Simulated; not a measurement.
# K: a trial structure relaxed, part 3 of 3

Where does this trial cell of K go when cell and atoms are let free, and does the end survive a random kick?

DFT PBE, scalar-relativistic, plane waves, PAW. The steps go on from the part before.

## 8. Kicked and relaxed without symmetry

Atoms are moved at random (σ = 0.1 Å a coordinate) and the cell is strained at random (σ = 1.5 % a component).

Contents of input.yaml:

```yaml
crystal:
  lattice:
    - [-2.4396224969, -1.3001236763, -3.9159902802]
    - [-2.3310534737, -6.7601388531, 3.9413968934]
    - [-7.057460926, 1.2745652354, 3.764129814]
  atoms:
    - { symbol: K, position: [0.0086568907, 0.2395057154, 0.2531559459] }
    - { symbol: K, position: [0.515580071, 0.7524921627, 0.2462731424] }
    - { symbol: K, position: [0.4669178152, 0.2606548951, 0.7359554608] }
    - { symbol: K, position: [0.0088452231, 0.7473472268, 0.7646154509] }
basis:
  ecutwfc: 420
kpoints:
  mp_grid: { grid: [6, 4, 4] }
hamiltonian:
  xc: pbe
scf:
  occupations: { method: gaussian, width: 0.2 }
  lower_state_search: "off"
output:
  forces: true
  stress: true
  eigenvalues: true
relax:
  adjacent_minimum: "off"
  f_tol: 0.025
  max_steps: 60
  cell: { stress_tol: 0.25 }
```

Started as:

```sh
> dft run input.yaml --threads 1 --pin off --max-ram 2560MiB --backend cpu --events-out ev --progress --plain --runs-dir out
```

Output:

```text
Warning: RAYON_NUM_THREADS=1 ignored (pool sized by the plan → 1); use --threads N
Engine: dft, aarch64-unknown-linux-gnu
Pseudopotentials: kind: paw
Pseudopotential: K, paw, valence charge 9, recommended cutoff 420 eV (normal), K.paw
Functional definition: PBE
  parameter kappa = 0.804
  parameter beta = 0.06672455060314922
  exchange = pbe_x(kappa = kappa, mu = beta*pi^2/3)
  correlation = pbe_c(beta = beta)
Crystal: 4 atoms, lattice volume = 297.555 Å³
Basis set: ecut = 420 eV, 5793 PW (Γ), exchange–correlation on 72×120×120 points (8 copies of the dense FFT grid, shifted against one another)
Bands: 22, of which v1, the nominal top of the filled ones, is band 18 counted from 1 (17 counted from 0)
Symmetry: 1 space group operations
Space group: P1 (ITA 1), of the structure as read, at distance tolerance 6.7e-5 Å
k-points: 52 of 96 (time reversal used)
Non-local potential: K, projectors of the file, l = 0: 3, l = 1: 2, l = 2: 2
PAW form: soft (Blöchl's): semilocal exchange-correlation on the pseudo side does not see the compensation charge
PAW one-centre angular grid: K, 110 points (default); XC on 64 Gauss nodes
Initial density: superposition of atomic densities (neutral atoms: chi_scale 0, normalization atom), corrected by the library's trained network
Initial wavefunctions: pseudopotential atomic-orbital guess
Functional: x = pbe(κ = 0.804, μ = 0.2195149727645171), c = pbe(β = 0.06672455060314922)
SCF iter   1: F=—  HF=-6151.153443 eV  |F-HF|=—  |Δ(HF+E_count)|=         —  Δρ=3.57e-4  dr2=4.89e-4  ethr=1.77e-3  ⟨swp⟩=5.9  Hψ=5829  notcnv=0
preconditioner: auto → Kerker (q_TF=auto, 1.919 Å⁻¹)  [metal: Δε(μ)=0.021 eV  Ē_g=1.863 eV  σ=0.200 eV  W_gap=0.06  n_scr=36 (ndim 8)  ℏωp=4.3 eV  f_vac=0.000  D(μ)=3.32/eV (n_scr^D=10)]
SCF iter   2: F=—  HF=-6151.153451 eV  |F-HF|=—  |Δ(HF+E_count)|=   7.85e-6  Δρ=2.07e-4  dr2=2.05e-4  ethr=1.36e-6  ⟨swp⟩=2.4  Hψ=2536  notcnv=0
SCF iter   3: F=—  HF=-6151.153677 eV  |F-HF|=—  |Δ(HF+E_count)|=   2.26e-4  Δρ=5.44e-5  dr2=1.73e-5  ethr=5.71e-7  ⟨swp⟩=2.0  Hψ=1891  notcnv=0
SCF iter   4: F=—  HF=-6151.153834 eV  |F-HF|=—  |Δ(HF+E_count)|=   1.57e-4  Δρ=1.75e-5  dr2=1.52e-6  ethr=4.82e-8  ⟨swp⟩=2.0  Hψ=1294  notcnv=0
SCF iter   5: F=—  HF=-6151.153835 eV  |F-HF|=—  |Δ(HF+E_count)|=   5.46e-7  Δρ=6.58e-6  dr2=2.46e-7  ethr=4.21e-9  ⟨swp⟩=2.2  Hψ=1908  notcnv=0
SCF iter   6: F=-6151.153835 eV  HF=-6151.153835 eV  |F-HF|=6.42e-9  |Δ(HF+E_count)|=   2.33e-7  Δρ=1.79e-6  dr2=1.66e-8  ethr=2.78e-10  ⟨swp⟩=6.5  Hψ=4466  notcnv=0
SCF 1 converged in 6 iterations: F = -6151.153835 eV  dr2 = 1.66e-8
relax step   1: F+E_penalty+E_count = -6151.15383518 eV  Δ(F+E_penalty+E_count) = +0.000e0 eV  max|allowed force component| = 4.552e-2 eV/Å  Δτ_max = 0.0000 Å  P = -0.006 GPa  Ω = 297.555 Å³  (6 SCF iters, dr2 threshold 1.00e-7 eV, accepted)
Crystal: 4 atoms, lattice volume = 297.507 Å³
Basis set: ecut = 420 eV, 5795 PW (Γ), exchange–correlation on 72×120×120 points (8 copies of the dense FFT grid, shifted against one another)
Initial density: handed on by an earlier stage of this run
Initial wavefunctions: those handed on with the density
iter 1 solved again at ethr=1.54e-7 eV; its pass at ethr=3.10e-3 eV (dr2=5.56e-5 eV) is discarded
SCF iter   1: F=—  HF=-6151.156151 eV  |F-HF|=—  |Δ(HF+E_count)|=         —  Δρ=4.21e-5  dr2=1.40e-5  ethr=1.54e-7  ⟨swp⟩=3.3  Hψ=6529  notcnv=0
preconditioner: auto → Kerker (q_TF=auto, 1.919 Å⁻¹)  [metal: Δε(μ)=0.018 eV  Ē_g=1.863 eV  σ=0.200 eV  W_gap=0.05  n_scr=36 (ndim 8)  ℏωp=4.3 eV  f_vac=0.000  D(μ)=3.31/eV (n_scr^D=10)]
SCF iter   2: F=—  HF=-6151.156150 eV  |F-HF|=—  |Δ(HF+E_count)|=   1.29e-6  Δρ=2.39e-5  dr2=6.79e-6  ethr=3.88e-8  ⟨swp⟩=2.0  Hψ=1799  notcnv=0
SCF iter   3: F=—  HF=-6151.156150 eV  |F-HF|=—  |Δ(HF+E_count)|=   5.24e-7  Δρ=8.84e-6  dr2=9.67e-7  ethr=1.89e-8  ⟨swp⟩=2.6  Hψ=1899  notcnv=0
SCF iter   4: F=-6151.156150 eV  HF=-6151.156150 eV  |F-HF|=1.47e-8  |Δ(HF+E_count)|=   5.12e-8  Δρ=1.88e-6  dr2=2.11e-8  ethr=3.60e-10  ⟨swp⟩=3.0  Hψ=4455  notcnv=0
SCF 2 converged in 4 iterations: F = -6151.156150 eV  dr2 = 2.11e-8
relax step   2: F+E_penalty+E_count = -6151.15615031 eV  Δ(F+E_penalty+E_count) = -2.315e-3 eV  max|allowed force component| = 4.034e-2 eV/Å  Δτ_max = 0.0192 Å  P = -0.007 GPa  Ω = 297.507 Å³  energy of the carried Pulay correction = +9.859e-8 eV  (4 SCF iters, dr2 threshold 1.29e-7 eV, accepted)
Crystal: 4 atoms, lattice volume = 296.826 Å³
Basis set: ecut = 420 eV, 5781 PW (Γ), exchange–correlation on 72×120×120 points (8 copies of the dense FFT grid, shifted against one another)
iter 1 solved again at ethr=1.92e-6 eV; its pass at ethr=3.10e-3 eV (dr2=6.92e-4 eV) is discarded
SCF iter   1: F=—  HF=-6151.166900 eV  |F-HF|=—  |Δ(HF+E_count)|=         —  Δρ=2.85e-4  dr2=6.01e-4  ethr=1.92e-6  ⟨swp⟩=3.1  Hψ=7581  notcnv=0
preconditioner: auto → Kerker (q_TF=auto, 1.920 Å⁻¹)  [metal: Δε(μ)=0.032 eV  Ē_g=1.861 eV  σ=0.200 eV  W_gap=0.09  n_scr=34 (ndim 8)  ℏωp=4.3 eV  f_vac=0.000  D(μ)=3.14/eV (n_scr^D=10)]
SCF iter   2: F=—  HF=-6151.166903 eV  |F-HF|=—  |Δ(HF+E_count)|=   2.86e-6  Δρ=1.63e-4  dr2=2.90e-4  ethr=1.67e-6  ⟨swp⟩=1.0  Hψ=1144  notcnv=0
SCF iter   3: F=—  HF=-6151.166950 eV  |F-HF|=—  |Δ(HF+E_count)|=   4.68e-5  Δρ=6.01e-5  dr2=4.07e-5  ethr=8.05e-7  ⟨swp⟩=2.9  Hψ=1905  notcnv=0
SCF iter   4: F=—  HF=-6151.167114 eV  |F-HF|=—  |Δ(HF+E_count)|=   1.65e-4  Δρ=1.21e-5  dr2=1.00e-6  ethr=1.13e-7  ⟨swp⟩=2.8  Hψ=1909  notcnv=0
SCF iter   5: F=—  HF=-6151.167115 eV  |F-HF|=—  |Δ(HF+E_count)|=   7.00e-7  Δρ=4.05e-6  dr2=1.09e-7  ethr=2.79e-9  ⟨swp⟩=2.0  Hψ=1292  notcnv=0
SCF iter   6: F=-6151.167115 eV  HF=-6151.167115 eV  |F-HF|=1.67e-9  |Δ(HF+E_count)|=   7.92e-8  Δρ=1.26e-6  dr2=8.41e-9  ethr=2.82e-10  ⟨swp⟩=5.4  Hψ=3871  notcnv=0
SCF 3 converged in 6 iterations: F = -6151.167115 eV  dr2 = 8.41e-9
relax step   3: F+E_penalty+E_count = -6151.16711520 eV  Δ(F+E_penalty+E_count) = -1.096e-2 eV  max|allowed force component| = 8.163e-3 eV/Å  Δτ_max = 0.1304 Å  P = -0.006 GPa  Ω = 296.826 Å³  energy of the carried Pulay correction = +1.471e-6 eV  (6 SCF iters, dr2 threshold 1.02e-7 eV, accepted)
Crystal: 4 atoms, lattice volume = 296.181 Å³
Basis set: ecut = 420 eV, 5779 PW (Γ), exchange–correlation on 72×120×120 points (8 copies of the dense FFT grid, shifted against one another)
iter 1 solved again at ethr=7.19e-7 eV; its pass at ethr=3.10e-3 eV (dr2=2.59e-4 eV) is discarded
SCF iter   1: F=—  HF=-6151.168677 eV  |F-HF|=—  |Δ(HF+E_count)|=         —  Δρ=1.59e-4  dr2=1.79e-4  ethr=7.19e-7  ⟨swp⟩=3.6  Hψ=7455  notcnv=0
preconditioner: auto → Kerker (q_TF=auto, 1.920 Å⁻¹)  [metal: Δε(μ)=0.006 eV  Ē_g=1.858 eV  σ=0.200 eV  W_gap=0.02  n_scr=34 (ndim 8)  ℏωp=4.3 eV  f_vac=0.000  D(μ)=3.01/eV (n_scr^D=10)]
SCF iter   2: F=—  HF=-6151.168682 eV  |F-HF|=—  |Δ(HF+E_count)|=   4.44e-6  Δρ=9.25e-5  dr2=8.60e-5  ethr=4.98e-7  ⟨swp⟩=1.0  Hψ=1152  notcnv=0
SCF iter   3: F=—  HF=-6151.168699 eV  |F-HF|=—  |Δ(HF+E_count)|=   1.72e-5  Δρ=3.35e-5  dr2=1.13e-5  ethr=2.39e-7  ⟨swp⟩=2.9  Hψ=1902  notcnv=0
SCF iter   4: F=—  HF=-6151.168701 eV  |F-HF|=—  |Δ(HF+E_count)|=   2.21e-6  Δρ=6.36e-6  dr2=2.49e-7  ethr=3.14e-8  ⟨swp⟩=2.9  Hψ=1949  notcnv=0
SCF iter   5: F=—  HF=-6151.168864 eV  |F-HF|=—  |Δ(HF+E_count)|=   1.63e-4  Δρ=2.11e-6  dr2=2.98e-8  ethr=6.92e-10  ⟨swp⟩=2.0  Hψ=1305  notcnv=0
SCF iter   6: F=—  HF=-6151.168864 eV  |F-HF|=—  |Δ(HF+E_count)|=   2.28e-8  Δρ=5.47e-7  dr2=1.94e-9  ethr=8.27e-11  ⟨swp⟩=3.0  Hψ=1953  notcnv=0
SCF iter   7: F=-6151.168864 eV  HF=-6151.168864 eV  |F-HF|=2.46e-11  |Δ(HF+E_count)|=  7.39e-10  Δρ=2.20e-7  dr2=3.98e-10  ethr=2.78e-12  ⟨swp⟩=4.4  Hψ=3534  notcnv=0
SCF 4 converged in 7 iterations: F = -6151.168864 eV  dr2 = 3.98e-10
relax step   4: F+E_penalty+E_count = -6151.16886403 eV  Δ(F+E_penalty+E_count) = -1.749e-3 eV  max|allowed force component| = 6.308e-3 eV/Å  Δτ_max = 0.0712 Å  P = +0.000 GPa  Ω = 296.181 Å³  energy of the carried Pulay correction = +2.776e-6 eV  (7 SCF iters, accepted)
Basis set: ecut = 420 eV, 5779 PW (Γ), exchange–correlation on 64×108×108 points (8 copies of the dense FFT grid, shifted against one another)
Initial wavefunctions: pseudopotential atomic-orbital guess (no wavefunctions were taken with the density)
iter 1 solved again at ethr=1.87e-9 eV; its pass at ethr=3.10e-3 eV (dr2=6.75e-7 eV) is discarded
SCF iter   1: F=—  HF=-6151.168922 eV  |F-HF|=—  |Δ(HF+E_count)|=         —  Δρ=7.12e-6  dr2=1.33e-8  ethr=1.87e-9  ⟨swp⟩=5.5  Hψ=10055  notcnv=0
SCF iter   2: F=—  HF=-6151.168865 eV  |F-HF|=—  |Δ(HF+E_count)|=   5.75e-5  Δρ=3.69e-6  dr2=3.68e-9  ethr=3.70e-11  ⟨swp⟩=2.0  Hψ=2098  notcnv=0
SCF iter   3: F=-6151.168865 eV  HF=-6151.168865 eV  |F-HF|=3.00e-11  |Δ(HF+E_count)|=   2.92e-7  Δρ=2.07e-7  dr2=1.02e-10  ethr=2.78e-12  ⟨swp⟩=3.4  Hψ=4637  notcnv=0
SCF 5 converged in 3 iterations: F = -6151.168865 eV  dr2 = 1.02e-10
relax step   5: F+E_penalty+E_count = -6151.16886532 eV  Δ(F+E_penalty+E_count) = -1.282e-6 eV  max|allowed force component| = 6.308e-3 eV/Å  Δτ_max = 0.0000 Å  P = +0.001 GPa  Ω = 296.181 Å³  stress off target by 5.57e-2 GPa  SCF on the basis re-selected at this cell (its energy is not comparable with the rows above)  (3 SCF iters)
basis re-selected at this cell: Δ(F+E_penalty+E_count) = -1.282e-6 eV, ΔP = +0.000 GPa vs the last step (what re-selecting the basis moved, of the pressure what is left beyond the Pulay correction that the steps carried, after the strain that the cell walked since its last selection, with what the two solves' SCF thresholds leave and, on support functions, any second-order correction that the steps lacked; it is no measure of the basis error at this ecutwfc). The dense FFT grid was sized anew with the basis: this SCF ran on 32×54×54 points, the steps before it on 36×60×60, so part of this shift can come from that change (see relax.cell in the input reference). This SCF's stress stands 5.57e-2 GPa from its target on what of the cell is left free (relax.cell.stress_tol is 2.50e-1 GPa) and its largest allowed force component is 6.31e-3 eV/Å (relax.f_tol is 2.50e-2 eV/Å): within both
SCF converged after 3 iterations
Free energy (F): -6151.168865 eV
Harris-Foulkes:  -6151.168865 eV  (|F-HF|=3.00e-11)
Internal energy: -6151.108577 eV  (E = F + TS)
E sigma→0 (E₀):  -6151.138721 eV
Entropy (-TS):   -0.060288 eV (-15.072 meV/atom)
Fermi energy:    1.745034 eV
--- Per-component energies (eV) ---
  E_band       = -572.427474
  E_kinetic    = 1008.844855
  E_local      = -3024.421489  (includes V_loc(G=0)·N_el)
  E_nonlocal   = 51.726593
  E_hartree    = 1079.594839
  E_xc         = -535.055515
  E_vxc        = -652.189327  (∫ρ·V_xc dr)
  E_paw        = -3127.386397  (= ΣΔE_a)
  E_vpaw       = -115.577742  (= ΣTr[D̂ρ^β])
  E_aug_tail   = -0.000013  (compensation charges beyond the density's cutoff)
  E_ewald      = -1604.411450
  E_smearing   = -0.060288  (= −TS)
  E_closure    = -0.000000  (closes the sum)
  Σ components = -6151.168865   (vs F -6151.168865, Δ=0.00e0)
--- Forces (eV/Å), atoms counted from 1 ---
  atom   1  K     -0.00465389     0.00461763    -0.00244445
  atom   2  K      0.00544245    -0.00550545     0.00071207
  atom   3  K      0.00551952    -0.00312857     0.00285267
  atom   4  K     -0.00630809     0.00401640    -0.00112028
  max |Σ_I F_I| component: 1.08e-8 eV/Å
--- Stress (GPa, compression-positive) ---
       -0.029420       0.001024       0.040682
        0.001024       0.013633       0.027746
        0.040682       0.027746       0.017333
  P = ⅓ Tr σ = 0.0005 GPa (0.005 kbar)
--- Band table (eV; the first three rows and the last of 52) ---
  k-point 0: bands = ["-30.3957", "-30.3921", "-30.3920", "-30.3904", "-13.9128", "-13.9116", "-13.9097", "-13.8771", "-13.8721", "-13.8589", "-13.8583", "-13.8538", "-13.8536", "-13.8475", "-13.8474", "-13.8472", "-0.4141", "2.0395", "2.0588", "2.2618", "2.2816", "2.7566"]
  k-point 1: bands = ["-30.3951", "-30.3927", "-30.3918", "-30.3906", "-13.9095", "-13.9058", "-13.9023", "-13.8772", "-13.8711", "-13.8612", "-13.8597", "-13.8570", "-13.8567", "-13.8527", "-13.8489", "-13.8483", "-0.2337", "1.1082", "1.9794", "2.4129", "2.6230", "3.3050"]
  k-point 2: bands = ["-30.3939", "-30.3939", "-30.3912", "-30.3912", "-13.9037", "-13.9037", "-13.8799", "-13.8797", "-13.8723", "-13.8721", "-13.8663", "-13.8663", "-13.8529", "-13.8528", "-13.8505", "-13.8505", "0.2899", "0.2912", "2.0827", "2.0827", "3.2385", "3.2387"]
  k-point 51: bands = ["-30.3920", "-30.3920", "-30.3914", "-30.3908", "-13.9131", "-13.9130", "-13.9092", "-13.9072", "-13.8757", "-13.8702", "-13.8666", "-13.8659", "-13.8588", "-13.8588", "-13.8544", "-13.8543", "2.0693", "2.0711", "2.2924", "2.2944", "2.5331", "2.6407"]
--- Relaxed structure (4 steps of the walk, 4 accepted, 1 SCFs on fresh bases) ---
  F+E_penalty+E_count = -6151.16886532 eV   max|allowed force component| = 6.308e-3 eV/Å   (the final SCF, on the basis selected at the relaxed cell)
  cell:  # Å, volume = 296.1807 Å³
    - [-2.418175658313035, -1.3185456575103398, -3.8913809227133203]
    - [-2.1426634679121945, -6.7649348610473945, 3.781819949484643]
    - [-7.024611766365572, 1.505314297369298, 3.6880483070584504]
  atoms:
    - { symbol: K, position: [-0.0015466772790486694, 0.2514781873320851, 0.24861851744253527] }
    - { symbol: K, position: [0.500026872514232, 0.7485838588078615, 0.25163085648412964] }
    - { symbol: K, position: [0.5029212353478241, 0.24870886140517404, 0.7514876408616358] }
    - { symbol: K, position: [-0.0014014305830072349, 0.7512290924548793, 0.7482629852116998] }
```

Wall time 3.9 min (1 thread of Arm Neoverse N1, shared host); peak memory 0.59 GiB.

Relaxation path:

```csv
step,E - E(step 1) (eV/cell),largest force component (eV/Å),pressure (GPa),volume (Å³)
1,0.0000,0.0455,-0.01,297.56
2,-0.0023,0.0403,-0.01,297.51
3,-0.0133,0.0082,-0.01,296.83
4,-0.0150,0.0063,0.00,296.18
5,-0.0150,0.0063,0.00,296.18
```

Step 1 is the start. Step 5 repeats the geometry before it on a plane-wave basis chosen anew for that cell, so its energy need not be comparable with the rows above.

|  | before | after | change |
| --- | --- | --- | --- |
| a (Å) | 4.793 | 4.767 | -0.5 % |
| b (Å) | 8.165 | 8.041 | -1.5 % |
| c (Å) | 8.099 | 8.075 | -0.3 % |
| α (°) | 69.95 | 73.16 | +4.6 % |
| β (°) | 88.79 | 89.03 | +0.3 % |
| γ (°) | 91.40 | 90.92 | -0.5 % |
| volume (Å³/atom) | 74.39 | 74.05 | -0.5 % |
| shortest distance (Å) | 4.532 | 4.631 | +2.2 % |
| space group (0.01 Å) | P1 | P1 | same |

Against the unmoved cell on the same mesh the energy changed by -1.8 meV/atom and the volume by +0.1 %. At a tolerance of 0.1 Å, which suits this loose relaxation, its space group is Fmmm.

## 9. Summary of results

This closing draws on all 3 parts. Changes of volume or cell count from the first structure of part 1.

| quantity | value |
| --- | --- |
| symmetry at the end (tolerance 0.05 Å) | space group Fm-3m (No. 225) |
| conventional cell | a = 6.664 Å, b = 6.664 Å, c = 6.664 Å, α = 90.00°, β = 90.00°, γ = 90.00° |
| volume | 73.98 Å³/atom |
| energy over the standard state | 0.00 eV/atom |
| gap on the mesh | none (metal) |

The symmetry goes from space group P3_221 (No. 154) to space group Fm-3m (No. 225) (read at 0.05 Å; 0.001 Å gives R-3m (No. 166)), and the volume per atom grows by 3.1 % from the first guess. It is level with the element's standard state within the noise. The kick test gives no clear verdict at this accuracy.
